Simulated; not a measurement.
# C3H5Al: one molecule under many settings, part 2 of 2

Gaussian basis; the settings change from run to run. Earlier steps stand in the parts before.

## 7. BHLYP/def2-TZVP

This run has atoms shaken by 0.08 Å.

File in.yaml:

```yaml
crystal:
  periodic: [false, false, false]
  atoms:
    - {symbol: C, position_ang: [-0.590677, 1.483050, -1.221723]}
    - {symbol: Al, position_ang: [0.113928, -0.057870, 0.045317]}
    - {symbol: C, position_ang: [0.376209, -1.801945, 0.742577]}
    - {symbol: C, position_ang: [0.860066, -0.868100, 1.331304]}
    - {symbol: H, position_ang: [-0.541697, 1.161253, -2.145223]}
    - {symbol: H, position_ang: [-1.793636, 1.716446, -0.734862]}
    - {symbol: H, position_ang: [0.012264, 2.315096, -1.114429]}
    - {symbol: H, position_ang: [0.279744, -2.778897, 0.670763]}
    - {symbol: H, position_ang: [1.379241, -0.998966, 2.316726]}
basis:
  gaussian: {orbitals: def2-TZVP}
hamiltonian: {xc: {name: BHLYP}}
output: {forces: true}
```

Command:

```bash
$ dft run in.yaml --threads 2 --pin off --events-out ev --progress --plain --max-ram 4352MiB
```

The program printed, shortened:

```text
Functional definition: BHLYP
  name "BHLYP"
  cite "Becke, J. Chem. Phys. 98, 1372 (1993) doi:10.1063/1.464304"
  cite "Becke, Phys. Rev. A 38, 3098 (1988) doi:10.1103/PhysRevA.38.3098"
  cite "Lee, Yang & Parr, Phys. Rev. B 37, 785 (1988) doi:10.1103/PhysRevB.37.785"
[...]
1175 factors; their error is unknown
[...]
mean field -9784.13020614 eV, -359.5601531539 hartree, gradient 1.4e-5 eV, S^2 0.000000; 0 other end points of the search recorded, 0 dependent functions left out
[...]
reference -9784.13038961 eV, -359.5601598965 hartree; 18, 18 occupied and 142, 142 virtual orbitals, 1175 factors
Total energy: -9784.13038961 eV, -359.5601598965 hartree
Atom 0 at    -0.590677     1.483050    -1.221723 Å, force    -3.536420    -0.835690     7.236022 eV/Å
Atom 1 at     0.113928    -0.057870     0.045317 Å, force    -2.575610     2.333445    -4.390202 eV/Å
Atom 2 at     0.376209    -1.801945     0.742577 Å, force    -4.866801    -2.501904    -7.669012 eV/Å
Atom 3 at     0.860066    -0.868100     1.331304 Å, force     6.944465     5.247805    11.072608 eV/Å
Atom 4 at    -0.541697     1.161253    -2.145223 Å, force    -0.565285    -1.571015    -4.558446 eV/Å
Atom 5 at    -1.793636     1.716446    -0.734862 Å, force     3.900005    -0.663695    -2.021882 eV/Å
Atom 6 at     0.012264     2.315096    -1.114429 Å, force     0.827299     1.742430     0.448343 eV/Å
Atom 7 at     0.279744    -2.778897     0.670763 Å, force    -0.103152    -4.264898     0.608688 eV/Å
Atom 8 at     1.379241    -0.998966     2.316726 Å, force    -0.024502     0.513522    -0.726118 eV/Å
Dipole moment:    -0.061689     0.203712    -0.162979 e Å
```

Run time: 3.1 s. Hardware: 2 threads of Arm Neoverse V1, shared host.

Largest force 14.084 eV/Å, dipole 1.29 D.

## 8. B2GP-PLYP/cc-pVDZ

Options: finite nuclei, the search for lower states set to full.

File in.yaml:

```yaml
crystal:
  periodic: [false, false, false]
  atoms:
    - {symbol: C, position_ang: [-0.608103, 1.421072, -1.105319]}
    - {symbol: Al, position_ang: [0.030724, -0.029569, 0.011079]}
    - {symbol: C, position_ang: [0.301144, -1.772517, 0.584518]}
    - {symbol: C, position_ang: [0.870338, -0.866046, 1.437645]}
    - {symbol: H, position_ang: [-0.669835, 1.118827, -2.152972]}
    - {symbol: H, position_ang: [-1.609751, 1.724997, -0.787988]}
    - {symbol: H, position_ang: [0.042406, 2.295302, -1.033407]}
    - {symbol: H, position_ang: [0.307780, -2.857758, 0.678347]}
    - {symbol: H, position_ang: [1.423898, -1.080409, 2.350996]}
basis:
  gaussian: {orbitals: cc-pVDZ, nuclear_model: gaussian}
hamiltonian: {xc: {name: B2GP-PLYP}}
scf: {lower_state_search: full}
```

Same command.

The program printed, shortened:

```text
Functional definition: B2GP-PLYP
  name "B2GP-PLYP"
  cite "Karton, Tarnopolsky, Lamère, Schatz & Martin, J. Phys. Chem. A 112, 12868 (2008) doi:10.1021/jp801805p"
  cite "Becke, Phys. Rev. A 38, 3098 (1988) doi:10.1103/PhysRevA.38.3098"
  cite "Lee, Yang & Parr, Phys. Rev. B 37, 785 (1988) doi:10.1103/PhysRevB.37.785"
[...]
792 factors; integrals over basis functions are off by at most 1.4e-3 eV
[...]
mean field -9773.14237421 eV, -359.1563577784 hartree, gradient 1.6e-6 eV, S^2 0.000000; 0 other end points of the search recorded, 0 dependent functions left out
8 core orbitals not correlated: weight in the atoms' cores, before any rotation towards them, 1.000 or more for the frozen orbitals, at most 0.000 for the correlated occupied ones
reference -9773.14248912 eV, -359.1563620012 hartree; 10, 10 occupied and 67, 67 virtual orbitals, 792 factors
second order -14.74426859 eV of doubles, -0.00000000 eV of singles
Total energy: -9778.45042581 eV, -359.3514250768 hartree
```

Run time: 1.9 s. Hardware: 2 threads of Arm Neoverse V1, shared host.

## 9. CAM-B3LYP/def2-TZVP

This run has charge -1, multiplicity 2, the search for lower states set to full.

Changes to in.yaml since step 8:

```diff
@@ -13,4 +13,7 @@
 basis:
-  gaussian: {orbitals: cc-pVDZ, nuclear_model: gaussian}
-hamiltonian: {xc: {name: B2GP-PLYP}}
+  gaussian: {orbitals: def2-TZVP}
+total_charge: -1
+magnetization: {spin_polarized: true, initial_magnetization: 1}
+hamiltonian: {xc: {name: CAM-B3LYP}}
 scf: {lower_state_search: full}
+output: {forces: true}
```

Launched as before.

The program printed, shortened:

```text
Functional definition: CAM-B3LYP
  name "CAM-B3LYP"
  cite "Yanai, Tew & Handy, Chem. Phys. Lett. 393, 51 (2004) doi:10.1016/j.cplett.2004.06.011"
  cite "Iikura, Tsuneda, Yanai & Hirao, J. Chem. Phys. 115, 3540 (2001) doi:10.1063/1.1383587"
  cite "Becke, Phys. Rev. A 38, 3098 (1988) doi:10.1103/PhysRevA.38.3098"
  cite "Lee, Yang & Parr, Phys. Rev. B 37, 785 (1988) doi:10.1103/PhysRevB.37.785"
  cite "Vosko, Wilk & Nusair, Can. J. Phys. 58, 1200 (1980) doi:10.1139/p80-159"
[...]
  # Exact exchange under (alpha + beta erf(omega r))/r, Becke's under what is left of 1/r.
[...]
1019 factors; their error is unknown
294 factors; integrals over basis functions are off by at most 1.8e-5 eV
[...]
mean field -9785.83581997 eV, -359.6228333061 hartree, gradient 2.2e-6 eV, S^2 0.751744; 10 other end points of the search recorded, 0 dependent functions left out
[...]
Total energy: -9785.83594718 eV, -359.6228379811 hartree
Atom 0 at    -0.608103     1.421072    -1.105319 Å, force    -0.314850     0.396511    -0.213254 eV/Å
Atom 1 at     0.030724    -0.029569     0.011079 Å, force     0.122065     0.757803    -0.881704 eV/Å
Atom 2 at     0.301144    -1.772517     0.584518 Å, force     0.365042    -0.185816     0.898969 eV/Å
Atom 3 at     0.870338    -0.866046     1.437645 Å, force    -0.124384    -0.967257     0.164464 eV/Å
Atom 4 at    -0.669835     1.118827    -2.152972 Å, force     0.049594    -0.126367    -0.186071 eV/Å
Atom 5 at    -1.609751     1.724997    -0.787988 Å, force    -0.361560     0.094545     0.132099 eV/Å
Atom 6 at     0.042406     2.295302    -1.033407 Å, force     0.193843     0.115917     0.042314 eV/Å
Atom 7 at     0.307780    -2.857758     0.678347 Å, force     0.033137    -0.046006     0.018153 eV/Å
Atom 8 at     1.423898    -1.080409     2.350996 Å, force     0.037114    -0.039329     0.025030 eV/Å
Dipole moment:     0.021594    -0.266152     0.268147 e Å
```

Run time: 39 s. Hardware: 2 threads of Arm Neoverse V1, shared host; peak memory 0.68 GiB.

Largest force 1.169 eV/Å, ⟨S²⟩ 0.752.

## 10. RPA/pcseg-2

Set apart from the defaults: charge +1, multiplicity 2, relativity set to none.

Changes to in.yaml since step 9:

```diff
@@ -13,7 +13,6 @@
 basis:
-  gaussian: {orbitals: def2-TZVP}
-total_charge: -1
+  gaussian: {orbitals: pcseg-2}
+total_charge: 1
 magnetization: {spin_polarized: true, initial_magnetization: 1}
-hamiltonian: {xc: {name: CAM-B3LYP}}
-scf: {lower_state_search: full}
-output: {forces: true}
+hamiltonian: {xc: {name: HF}, pseudopotentials: {relativity: none}}
+correlation: {method: rpa}
```

Launched as before.

The program printed, shortened:

```text
Functional definition: HF
  name "HF"
  cite "Fock, Z. Phys. 61, 126 (1930) doi:10.1007/BF01340294"
  parent pbe
[...]
1153 factors; integrals over basis functions are off by at most 1.2e-3 eV
[...]
mean field -9744.82835784 eV, -358.1158368686 hartree, gradient 5.8e-6 eV, S^2 0.795975; 15 other end points of the search recorded, 0 dependent functions left out
8 core orbitals not correlated: weight in the atoms' cores, before any rotation towards them, 1.000 or more for the frozen orbitals, at most 0.000 for the correlated occupied ones
reference -9744.82835784 eV, -358.1158368686 hartree; 10, 9 occupied and 176, 177 virtual orbitals, 1153 factors
Total energy: -9762.29640555 eV, -358.7577757818 hartree
```

It took 34 s on 2 threads of Arm Neoverse V1, shared host.

⟨S²⟩ 0.796.

## 11. All runs side by side

| level | charge | multiplicity | geometry | functions | energy (eV) | time |
| --- | --- | --- | --- | --- | --- | --- |
| LC-wPBE/cc-pVTZ-DK | -1 | 2 | relaxed | 194 | -9796.101 | 14 s |
| r2SCANh/aug-cc-pVDZ | 0 | 1 | relaxed | 141 | -9784.735 | 2.2 s |
| CAM-B3LYP/aug-pcseg-2 | 0 | 1 | relaxed | 303 | -9787.401 | 13 s |
| BCCD(T)/def2-SVP | 1 | 2 | relaxed, point charge | 85 | -9747.632 | 22 s |
| B2GP-PLYP/cc-pVDZ | 0 | 1 | relaxed | 85 | -9778.454 | 4 s |
| BHLYP/def2-TZVP | 0 | 1 | shaken | 160 | -9784.130 | 3.1 s |
| B2GP-PLYP/cc-pVDZ | 0 | 1 | relaxed | 85 | -9778.450 | 1.9 s |
| CAM-B3LYP/def2-TZVP | -1 | 2 | relaxed | 160 | -9785.836 | 39 s |
| RPA/pcseg-2 | 1 | 2 | relaxed | 194 | -9762.296 | 34 s |

## 12. Summary of results

What follows sums up all 2 parts.

| quantity | value |
| --- | --- |
| runs | 9 |
| quickest | B2GP-PLYP/cc-pVDZ, 1.9 s |
| slowest | CAM-B3LYP/def2-TZVP, 39 s |
| spread of total energies, same state and geometry | 9.0 eV |
| dipole, same state and geometry | 1.59 to 1.78 D |

What this shows: CAM-B3LYP/def2-TZVP took 21 times as long as B2GP-PLYP/cc-pVDZ. The jobs differ in tasks and options as well as level. Total energies at one charge and spin differ by 9 eV between levels, so only differences within one level mean anything. At the PBE0-D4/def2-TZVP geometry and in the same state, runs without warnings or point charges leave forces up to 0.70 eV/Å (B2GP-PLYP/cc-pVDZ), against 14.1 eV/Å where the atoms were moved. At that geometry and state the dipole changes by 11 % between the lowest and highest value.
